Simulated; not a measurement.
# CH₇BOSi: one molecule under many settings, part 2 of 2

Gaussian basis; the settings change from run to run. Earlier steps stand in the parts before.

**7. BHLYP/cc-pVTZ-DK**

Set apart from the defaults: atoms shaken by 0.15 Å, D3(BJ) with three-body dispersion.

The input, in.yaml:

```yaml
crystal:
  periodic: [false, false, false]
  atoms:
    - {symbol: C, position_ang: [-0.205747, 1.558362, -0.543580]}
    - {symbol: Si, position_ang: [0.434428, -0.251687, -0.729997]}
    - {symbol: B, position_ang: [0.164926, -1.617301, 0.859526]}
    - {symbol: O, position_ang: [-0.554328, -0.666776, 1.919423]}
    - {symbol: H, position_ang: [-1.569402, 1.428173, -0.596558]}
    - {symbol: H, position_ang: [-0.047960, 2.048047, 0.362187]}
    - {symbol: H, position_ang: [0.100657, 2.051335, -1.534927]}
    - {symbol: H, position_ang: [0.149945, -0.902317, -1.872025]}
    - {symbol: H, position_ang: [2.228554, -0.032256, -0.914837]}
    - {symbol: H, position_ang: [0.558247, -2.298704, 1.073256]}
    - {symbol: H, position_ang: [-0.673566, -1.516322, 2.687139]}
basis:
  gaussian: {orbitals: cc-pVTZ-DK}
hamiltonian: {xc: {name: BHLYP}, dispersion: d3bjatm}
output: {forces: true}
```

Started as:

```bash
$ dft run in.yaml --threads 2 --pin off --events-out ev --progress --plain --max-ram 4352MiB
```

The program printed (excerpt; [...] marks lines left out):

```text
Functional definition: BHLYP
  name "BHLYP"
  cite "Becke, J. Chem. Phys. 98, 1372 (1993) doi:10.1063/1.464304"
  cite "Becke, Phys. Rev. A 38, 3098 (1988) doi:10.1103/PhysRevA.38.3098"
  cite "Lee, Yang & Parr, Phys. Rev. B 37, 785 (1988) doi:10.1103/PhysRevB.37.785"
[...]
1346 factors; their error is unknown
[...]
mean field -11764.01187129 eV, -432.3194623364 hartree, gradient 5.2e-5 eV, S^2 0.000000; 0 other end points of the search recorded, 0 dependent functions left out
[...]
reference -11764.01206330 eV, -432.3194693925 hartree; 20, 20 occupied and 202, 202 virtual orbitals, 1346 factors
Total energy: -11764.30622968 eV, -432.3302798077 hartree
Relativity: scalar
Atom 0 at    -0.205747     1.558362    -0.543580 Å, force    -4.410932    -2.278631    -3.459234 eV/Å
Atom 1 at     0.434428    -0.251687    -0.729997 Å, force     3.560185     1.331282     3.271169 eV/Å
Atom 2 at     0.164926    -1.617301     0.859526 Å, force   -13.197063    27.302447    -4.990883 eV/Å
Atom 3 at    -0.554328    -0.666776     1.919423 Å, force     1.465859    -8.642623     0.891560 eV/Å
Atom 4 at    -1.569402     1.428173    -0.596558 Å, force     4.257414     0.527513     0.046240 eV/Å
Atom 5 at    -0.047960     2.048047     0.362187 Å, force     0.645970     0.783413     0.927169 eV/Å
Atom 6 at     0.100657     2.051335    -1.534927 Å, force    -0.546164    -0.287517     2.084481 eV/Å
Atom 7 at     0.149945    -0.902317    -1.872025 Å, force    -1.023350    -1.050615    -3.035930 eV/Å
Atom 8 at     2.228554    -0.032256    -0.914837 Å, force    -2.588430    -0.428138     0.408090 eV/Å
Atom 9 at     0.558247    -2.298704     1.073256 Å, force    11.547235   -21.963418     6.893530 eV/Å
Atom 10 at    -0.673566    -1.516322     2.687139 Å, force     0.289277     4.706287    -3.036192 eV/Å
Dipole moment:    -0.215495    -0.395677     0.176206 e Å
```

Run time: 6 s. Hardware: 2 threads of Arm Neoverse V1, shared host; peak memory 0.55 GiB.

Largest force 30.733 eV/Å, dipole 2.32 D.

**8. revPBE/ANO-RCC-VTZP**

This run has coordinates scaled by 1.25, density fitting with def2-universal-jkfit, a grid of angular degree 47.

The input, in.yaml:

```yaml
crystal:
  periodic: [false, false, false]
  atoms:
    - {symbol: C, position_ang: [-0.371317, 1.890388, -0.865949]}
    - {symbol: Si, position_ang: [0.655273, -0.218025, -0.923430]}
    - {symbol: B, position_ang: [0.136067, -1.663213, 1.091606]}
    - {symbol: O, position_ang: [-0.860153, -1.036517, 2.307172]}
    - {symbol: H, position_ang: [-1.729589, 1.760905, -0.814248]}
    - {symbol: H, position_ang: [0.022416, 2.585031, 0.241646]}
    - {symbol: H, position_ang: [-0.053575, 2.628324, -1.969405]}
    - {symbol: H, position_ang: [0.135236, -1.139217, -2.463909]}
    - {symbol: H, position_ang: [2.509671, -0.021271, -1.046397]}
    - {symbol: H, position_ang: [0.682617, -3.060491, 1.248895]}
    - {symbol: H, position_ang: [-1.045023, -1.797163, 3.219768]}
basis:
  gaussian: {orbitals: ANO-RCC-VTZP, fitting: {mean_field: def2-universal-jkfit}, final_grid: {core_spheres: 20, valence_spheres: 16, degree: 47}}
hamiltonian: {xc: {name: revPBE}}
```

The command is unchanged.

The program printed:

```text
Functional definition: revPBE
  name "revPBE"
  cite "Zhang & Yang, Phys. Rev. Lett. 80, 890 (1998) doi:10.1103/PhysRevLett.80.890"
  cite "Perdew, Burke & Ernzerhof, Phys. Rev. Lett. 77, 3865 (1996) doi:10.1103/PhysRevLett.77.3865"
  parameter kappa = 1.245
  parameter beta = 0.06672455060314922
  exchange = pbe_x(kappa = kappa, mu = beta*pi^2/3)
  correlation = pbe_c(beta = beta)
481 factors; integrals over basis functions are off by at most 9.4e-1 eV
mean field evaluation 1: about -11752.3671 eV, gradient 7.1e1 eV
mean field evaluation 2: about -11643.1792 eV, gradient 1.9e2 eV
mean field evaluation 4: about -11761.3803 eV, gradient 2.5e1 eV
mean field evaluation 8: about -11763.0994 eV, gradient 3.8e-1 eV
mean field evaluation 16: about -11763.1032 eV, gradient 1.4e-4 eV
mean field -11763.10324113 eV, -432.2860707938 hartree, gradient 2.6e-5 eV, S^2 0.000000; 0 other end points of the search recorded, 0 dependent functions left out
reference -11763.10335826 eV, -432.2860750984 hartree; 20, 20 occupied and 202, 202 virtual orbitals, 481 factors
Total energy: -11763.10335826 eV, -432.2860750984 hartree
Relativity: scalar
```

It took 8.5 s on 2 threads of Arm Neoverse V1, shared host; peak memory 0.29 GiB.

**9. revPBE/6-31++G****

Options: atoms shaken by 0.08 Å, the search for lower states set to off.

The input, in.yaml:

```yaml
crystal:
  periodic: [false, false, false]
  atoms:
    - {symbol: C, position_ang: [-0.331169, 1.534295, -0.674402]}
    - {symbol: Si, position_ang: [0.605867, -0.214521, -0.857207]}
    - {symbol: B, position_ang: [0.232277, -1.474355, 0.794867]}
    - {symbol: O, position_ang: [-0.656229, -0.769210, 1.813286]}
    - {symbol: H, position_ang: [-1.436581, 1.492254, -0.643554]}
    - {symbol: H, position_ang: [-0.044517, 1.943071, 0.140562]}
    - {symbol: H, position_ang: [-0.155732, 2.068516, -1.558830]}
    - {symbol: H, position_ang: [0.228308, -0.865228, -1.952155]}
    - {symbol: H, position_ang: [1.961846, -0.060448, -0.613594]}
    - {symbol: H, position_ang: [0.644334, -2.323920, 1.101721]}
    - {symbol: H, position_ang: [-0.923402, -1.360979, 2.627937]}
basis:
  gaussian: {orbitals: "6-31++G**"}
hamiltonian: {xc: {name: revPBE}}
scf: {lower_state_search: off}
```

Launched as before.

The program printed (excerpt; [...] marks lines left out):

```text
Functional definition: revPBE
  name "revPBE"
  cite "Zhang & Yang, Phys. Rev. Lett. 80, 890 (1998) doi:10.1103/PhysRevLett.80.890"
  cite "Perdew, Burke & Ernzerhof, Phys. Rev. Lett. 77, 3865 (1996) doi:10.1103/PhysRevLett.77.3865"
[...]
1196 factors; their error is unknown
[...]
mean field -11747.59068232 eV, -431.7159947722 hartree, gradient 5.8e-6 eV, S^2 0.000000; 0 other end points of the search recorded, 0 dependent functions left out
reference -11747.59080077 eV, -431.7159991251 hartree; 20, 20 occupied and 102, 102 virtual orbitals, 1196 factors
Total energy: -11747.59080077 eV, -431.7159991251 hartree
Checks for a lower state left out: stability, starts, cluster_reference, orbital_swaps, neighbouring_geometries, increment
```

It took 1 s on 2 threads of Arm Neoverse V1, shared host.

**10. wPBEh/def2-TZVPP**

This run has a grid of angular degree 23, the search for lower states set to off.

The input, in.yaml:

```yaml
crystal:
  periodic: [false, false, false]
  atoms:
    - {symbol: C, position_ang: [-0.297054, 1.512310, -0.692759]}
    - {symbol: Si, position_ang: [0.524219, -0.174420, -0.738744]}
    - {symbol: B, position_ang: [0.108853, -1.330571, 0.873285]}
    - {symbol: O, position_ang: [-0.688122, -0.829213, 1.845738]}
    - {symbol: H, position_ang: [-1.383671, 1.408724, -0.651398]}
    - {symbol: H, position_ang: [0.017933, 2.068025, 0.193317]}
    - {symbol: H, position_ang: [-0.042860, 2.102659, -1.575524]}
    - {symbol: H, position_ang: [0.108189, -0.911373, -1.971127]}
    - {symbol: H, position_ang: [2.007736, -0.017017, -0.837117]}
    - {symbol: H, position_ang: [0.546094, -2.448392, 0.999116]}
    - {symbol: H, position_ang: [-0.836018, -1.437730, 2.575814]}
basis:
  gaussian: {orbitals: def2-TZVPP, final_grid: {core_spheres: 8, valence_spheres: 7, degree: 23}}
hamiltonian: {xc: {name: wPBEh}}
scf: {lower_state_search: off}
output: {forces: true}
```

Same command.

The program printed (excerpt; [...] marks lines left out):

```text
Functional definition: wPBEh
  name "wPBEh"
  cite "Heyd, Scuseria & Ernzerhof, J. Chem. Phys. 118, 8207 (2003) doi:10.1063/1.1564060"
  cite "Krukau, Vydrov, Izmaylov & Scuseria, J. Chem. Phys. 125, 224106 (2006) doi:10.1063/1.2404663"
  cite "Heyd & Scuseria, J. Chem. Phys. 120, 7274 (2004) doi:10.1063/1.1668634"
  cite "Ernzerhof & Perdew, J. Chem. Phys. 109, 3313 (1998) doi:10.1063/1.476928"
  cite "Perdew, Burke & Ernzerhof, Phys. Rev. Lett. 77, 3865 (1996) doi:10.1103/PhysRevLett.77.3865"
  parent pbe
[...]
1204 factors; their error is unknown
119 factors; integrals over basis functions are off by at most 5.5e-7 eV
[...]
mean field -11747.78972993 eV, -431.7233096372 hartree, gradient 4.4e-6 eV, S^2 0.000000; 0 other end points of the search recorded, 0 dependent functions left out
[...]
Atom 2 at     0.108853    -1.330571     0.873285 Å, force     0.024529    -0.032161    -0.016707 eV/Å
Atom 3 at    -0.688122    -0.829213     1.845738 Å, force    -0.028665    -0.086708     0.116434 eV/Å
Atom 4 at    -1.383671     1.408724    -0.651398 Å, force     0.032307     0.010076    -0.002961 eV/Å
Atom 5 at     0.017933     2.068025     0.193317 Å, force    -0.011959    -0.011148    -0.030030 eV/Å
Atom 6 at    -0.042860     2.102659    -1.575524 Å, force    -0.010968    -0.014848     0.029369 eV/Å
Atom 7 at     0.108189    -0.911373    -1.971127 Å, force     0.004864     0.003086     0.007281 eV/Å
Atom 8 at     2.007736    -0.017017    -0.837117 Å, force    -0.008497    -0.003650    -0.000916 eV/Å
Atom 9 at     0.546094    -2.448392     0.999116 Å, force    -0.010740     0.024218     0.000751 eV/Å
Atom 10 at    -0.836018    -1.437730     2.575814 Å, force     0.011750     0.077868    -0.081655 eV/Å
Dipole moment:    -0.137277    -0.116313     0.322070 e Å
Checks for a lower state left out: stability, starts, cluster_reference, orbital_swaps, neighbouring_geometries, increment
```

Wall time 4.3 s (2 threads of Arm Neoverse V1, shared host); peak memory 0.55 GiB.

Largest force 0.148 eV/Å, dipole 1.77 D.

**11. All runs side by side**

```tsv
level	charge	multiplicity	geometry	functions	energy (eV)	time
wB97M-V/6-31G*	0	1	relaxed	78	-11749.735	41 s
wB97/def2-TZVPD	0	1	shaken	220	-11752.369	6 s
r2SCAN50/6-31G	1	2	relaxed	54	-11736.361	5.5 s
PBE0/ANO-RCC-VTZP	0	1	scaled	222	-11763.914	7 s
PBE0/aug-cc-pVDZ	0	1	relaxed	159	-11745.518	17 s
BHLYP/cc-pVTZ-DK	0	1	shaken	222	-11764.306	6 s
revPBE/ANO-RCC-VTZP	0	1	scaled	222	-11763.103	8.5 s
revPBE/6-31++G**	0	1	shaken	122	-11747.591	1 s
wPBEh/def2-TZVPP	0	1	relaxed	233	-11747.790	4.3 s
```

**12. Results**

What follows sums up all 2 parts.

| quantity | value |
| --- | --- |
| runs | 9 |
| quickest | revPBE/6-31++G**, 1 s |
| slowest | wB97M-V/6-31G*, 41 s |
| spread of total energies, same state and geometry | 4.2 eV |
| dipole, same state and geometry | 1.72 to 1.77 D |

What this shows: Run time spans a factor of 41, from revPBE/6-31++G** to wB97M-V/6-31G*. The jobs differ in tasks and options as well as level. At the PBE0-D4/def2-TZVP geometry and in the same state, runs without warnings or point charges leave forces up to 0.34 eV/Å (PBE0/aug-cc-pVDZ), against 30.7 eV/Å where the atoms were moved.
